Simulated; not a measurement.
# CuS: biaxial against axial strain, part 2 of 2

This session takes CuS and sets out to strain the cell in the xy plane and along z independently.

DFT PBEsol, scalar-relativistic, plane waves, PAW. Earlier steps stand in the parts before.

**14. At p = -0.050, q = 0.025**

input.yaml reads:

```yaml
crystal:
  lattice:
    - [0.0, 2.31790785, 2.500900575]
    - [2.31790785, 0.0, 2.500900575]
    - [2.31790785, 2.31790785, 0.0]
  atoms:
    - { symbol: Cu, position: [0.0, 0.0, 0.0] }
    - { symbol: S, position: [0.5, 0.5, 0.5] }
basis:
  ecutwfc: 420
kpoints:
  mp_grid: { grid: [16, 16, 16] }
hamiltonian:
  xc: pbesol
scf:
  occupations: { method: gaussian, width: 0.15 }
output:
  forces: true
  stress: true
  eigenvalues: true
```

Standard output, shortened:

```text
Warning: RAYON_NUM_THREADS=1 ignored (pool sized by the plan → 1); use --threads N
[...]
Pseudopotentials: kind: paw
Pseudopotential: Cu, paw, valence charge 19, recommended cutoff 420 eV (normal), Cu.paw
Pseudopotential: S, paw, valence charge 6, recommended cutoff 420 eV (normal), S.paw
Functional definition: PBEsol
[...]
Crystal: 2 atoms, lattice volume = 26.873 Å³
Basis set: ecut = 420 eV, 541 PW (Γ), exchange–correlation on 48×48×48 points (8 copies of the dense FFT grid, shifted against one another)
Bands: 17, of which v1, the nominal top of the filled ones, is band 13 counted from 1 (12 counted from 0)
Symmetry: 16 space group operations
Space group: I4/mmm (ITA 139), of the structure as read, at distance tolerance 3.0e-5 Å
k-points: 349 of 4096
[...]
SCF iter   1: F=—  HF=-7473.921115 eV  |F-HF|=—  |Δ(HF+E_count)|=         —  Δρ=1.17e-2  dr2=2.02e-2  ethr=1.77e-3  ⟨swp⟩=5.1  Hψ=29014  notcnv=0
[...]
SCF iter   7: F=-7473.914164 eV  HF=-7473.914164 eV  |F-HF|=1.91e-8  |Δ(HF+E_count)|=   4.09e-8  Δρ=1.40e-5  dr2=5.32e-8  ethr=2.11e-10  ⟨swp⟩=4.4  Hψ=21615  notcnv=0
[...]
SCF converged after 7 iterations
Free energy (F): -7473.914164 eV
[...]
E sigma→0 (E₀):  -7473.908741 eV
Entropy (-TS):   -0.010846 eV (-5.423 meV/atom)
Fermi energy:    12.767409 eV
[...]
--- Forces (eV/Å), atoms counted from 1 ---
  atom   1  Cu    -0.00000000     0.00000000     0.00000000
  atom   2  S      0.00000000     0.00000000    -0.00000000
[...]
--- Stress (GPa, compression-positive) ---
        9.751575       0.000000       0.000000
        0.000000       9.751575       0.000000
        0.000000       0.000000      -2.520880
  P = ⅓ Tr σ = 5.6608 GPa (56.608 kbar)
--- Band table (eV; the first three rows and the last of 349) ---
  k-point 0: bands = ["-99.7245", "-57.2964", "-57.2964", "-57.1725", "-2.7273", "9.3036", "9.4082", "9.5319", "9.6324", "9.6324", "11.7810", "11.7810", "12.1523", "17.2222", "22.1124", "22.5870", "22.5870"]
[...]
```

It took 9.4 s on 1 thread of an Arm CPU, shared host; peak memory 0.41 GiB.

**15. Point p = -0.025, q = -0.050**

Edit input.yaml of step 14 so:

```diff
@@ -2,5 +2,5 @@
   lattice:
-    - [0.0, 2.31790785, 2.500900575]
-    - [2.31790785, 0.0, 2.500900575]
-    - [2.31790785, 2.31790785, 0.0]
+    - [0.0, 2.378905425, 2.31790785]
+    - [2.378905425, 0.0, 2.31790785]
+    - [2.378905425, 2.378905425, 0.0]
   atoms:
```

Standard output, shortened:

```text
Warning: RAYON_NUM_THREADS=1 ignored (pool sized by the plan → 1); use --threads N
[...]
[... 4 set-up lines as earlier in the session ...]
[...]
Crystal: 2 atoms, lattice volume = 26.235 Å³
Basis set: ecut = 420 eV, 531 PW (Γ), exchange–correlation on 48×48×48 points (8 copies of the dense FFT grid, shifted against one another)
Bands: 17, of which v1, the nominal top of the filled ones, is band 13 counted from 1 (12 counted from 0)
[... 2 set-up lines as earlier in the session ...]
k-points: 349 of 4096
[...]
SCF iter   1: F=—  HF=-7473.944903 eV  |F-HF|=—  |Δ(HF+E_count)|=         —  Δρ=1.20e-2  dr2=2.06e-2  ethr=1.77e-3  ⟨swp⟩=5.1  Hψ=29103  notcnv=0
[...]
SCF iter   7: F=-7473.937852 eV  HF=-7473.937852 eV  |F-HF|=2.28e-8  |Δ(HF+E_count)|=   6.64e-8  Δρ=1.12e-5  dr2=3.37e-8  ethr=2.90e-10  ⟨swp⟩=4.1  Hψ=18761  notcnv=0
[...]
SCF converged after 7 iterations
Free energy (F): -7473.937852 eV
[...]
E sigma→0 (E₀):  -7473.933657 eV
Entropy (-TS):   -0.008390 eV (-4.195 meV/atom)
Fermi energy:    13.258761 eV
[...]
--- Forces (eV/Å), atoms counted from 1 ---
  atom   1  Cu    -0.00000000     0.00000000     0.00000000
  atom   2  S      0.00000000     0.00000000     0.00000000
[...]
--- Stress (GPa, compression-positive) ---
        5.997356       0.000000       0.000000
        0.000000       5.997356       0.000000
        0.000000       0.000000      11.715950
  P = ⅓ Tr σ = 7.9036 GPa (79.036 kbar)
--- Band table (eV; the first three rows and the last of 349) ---
  k-point 0: bands = ["-99.3175", "-56.8760", "-56.8335", "-56.8335", "-2.4522", "9.8404", "9.8690", "9.8690", "9.8899", "9.9831", "12.2754", "12.4344", "12.4344", "17.8822", "22.8153", "22.8153", "22.9646"]
[...]
```

It took 9 s on 1 thread of an Arm CPU, shared host; peak memory 0.41 GiB.

**16. At p = -0.025, q = 0.000**

Edit input.yaml of step 15 so:

```diff
@@ -2,4 +2,4 @@
   lattice:
-    - [0.0, 2.378905425, 2.31790785]
-    - [2.378905425, 0.0, 2.31790785]
+    - [0.0, 2.378905425, 2.439903]
+    - [2.378905425, 0.0, 2.439903]
     - [2.378905425, 2.378905425, 0.0]
```

Standard output, shortened:

```text
[...]
SCF converged after 7 iterations
Free energy (F): -7473.973435 eV
[...]
E sigma→0 (E₀):  -7473.968928 eV
Entropy (-TS):   -0.009015 eV (-4.508 meV/atom)
Fermi energy:    12.259530 eV
[...]
--- Forces (eV/Å), atoms counted from 1 ---
  atom   1  Cu    -0.00000000     0.00000000    -0.00000000
  atom   2  S      0.00000000     0.00000000     0.00000000
[...]
--- Stress (GPa, compression-positive) ---
        1.830055       0.000000       0.000000
        0.000000       1.830055       0.000000
        0.000000       0.000000      -2.020273
  P = ⅓ Tr σ = 0.5466 GPa (5.466 kbar)
--- Band table (eV; the first three rows and the last of 349) ---
  k-point 0: bands = ["-100.1243", "-57.6673", "-57.6673", "-57.6290", "-2.9786", "9.0887", "9.0896", "9.1314", "9.1910", "9.1910", "11.3752", "11.3752", "11.5148", "16.3872", "21.7523", "21.9057", "21.9057"]
[...]
```

It took 9.2 s on 1 thread of an Arm CPU, shared host; peak memory 0.41 GiB.

**17. Point p = -0.025, q = 0.050**

Edit input.yaml of step 16 so:

```diff
@@ -2,4 +2,4 @@
   lattice:
-    - [0.0, 2.378905425, 2.439903]
-    - [2.378905425, 0.0, 2.439903]
+    - [0.0, 2.378905425, 2.56189815]
+    - [2.378905425, 0.0, 2.56189815]
     - [2.378905425, 2.378905425, 0.0]
```

Standard output, shortened:

```text
Warning: RAYON_NUM_THREADS=1 ignored (pool sized by the plan → 1); use --threads N
[...]
[... 4 set-up lines as earlier in the session ...]
[...]
Crystal: 2 atoms, lattice volume = 28.997 Å³
Basis set: ecut = 420 eV, 565 PW (Γ), exchange–correlation on 48×48×48 points (8 copies of the dense FFT grid, shifted against one another)
Bands: 17, of which v1, the nominal top of the filled ones, is band 13 counted from 1 (12 counted from 0)
[... 2 set-up lines as earlier in the session ...]
k-points: 349 of 4096
[...]
SCF iter   1: F=—  HF=-7473.929566 eV  |F-HF|=—  |Δ(HF+E_count)|=         —  Δρ=1.00e-2  dr2=1.71e-2  ethr=1.77e-3  ⟨swp⟩=5.1  Hψ=28728  notcnv=0
[...]
the search or the solves at the SCF's close seem to have found levels that the self-consistency loop had missed (the run counts 1). By its estimate they hold under 1e-12 electrons; where the run keeps them, the occupations were computed again with them
[...]
SCF converged after 7 iterations
Free energy (F): -7473.923321 eV
[...]
E sigma→0 (E₀):  -7473.917458 eV
Entropy (-TS):   -0.011726 eV (-5.863 meV/atom)
Fermi energy:    11.336936 eV
[...]
--- Forces (eV/Å), atoms counted from 1 ---
  atom   1  Cu    -0.00000000     0.00000000     0.00000000
  atom   2  S      0.00000000     0.00000000     0.00000000
[...]
--- Stress (GPa, compression-positive) ---
       -1.500572       0.000000       0.000000
        0.000000      -1.500572       0.000000
       -0.000000       0.000000      -8.719730
  P = ⅓ Tr σ = -3.9070 GPa (-39.070 kbar)
--- Band table (eV; the first three rows and the last of 349) ---
  k-point 0: bands = ["-100.8818", "-58.4499", "-58.4499", "-58.3380", "-3.4840", "8.2573", "8.3294", "8.4445", "8.5368", "8.5368", "10.4173", "10.4173", "10.7726", "15.0961", "20.6639", "21.1321", "21.1321"]
[...]
```

Run time: 12 s. Hardware: 1 thread of an Arm CPU, shared host; peak memory 0.42 GiB.

**18. The scan collected**

Energy above the undisturbed cell in meV/atom; points alike by symmetry are filled in, and a dash was not computed:

| p \ q | -0.050 | -0.025 | 0.000 | 0.025 | 0.050 |
| --- | --- | --- | --- | --- | --- |
| -0.050 | 55.2 | 29.9 | 19.9 | 20.8 | 29.3 |
| -0.025 | 9.0 | – | -8.8 | – | 16.2 |
| 0.000 | 0.9 | – | 0.0 | – | 39.6 |
| 0.025 | – | – | – | – | – |
| 0.050 | 60.3 | – | 92.0 | – | 158.5 |

Pressure in GPa:

```csv
p \ q,-0.050,-0.025,0.000,0.025,0.050
-0.050,17.0,12.3,8.6,5.7,3.3
-0.025,7.9,–,0.5,–,-3.9
0.000,1.2,–,-5.3,–,-9.1
0.025,–,–,–,–,–
0.050,-7.3,–,-12.4,–,-15.3
```

**19. Outcome**

The summary covers parts 1 to 2.

| quantity | value |
| --- | --- |
| highest point | 158.5 meV/atom at (p, q) = (0.050, 0.050) |
| lowest point away from the origin | -8.8 meV/atom at (-0.025, 0.000) |

What this shows: Of the points run, the lowest is (-0.025, 0.000), 8.8 meV/atom below the undisturbed cell, which was taken as given and not relaxed at this level. At |p| = |q| = 0.050, points where p and q have the same sign cost 106.9 meV/atom on average, those of opposite sign 44.8: stretching in the plane is cheaper with a contraction along z. A spin-polarised run here lost its starting moments, which speaks against magnetism, though one start doesn't rule it out.
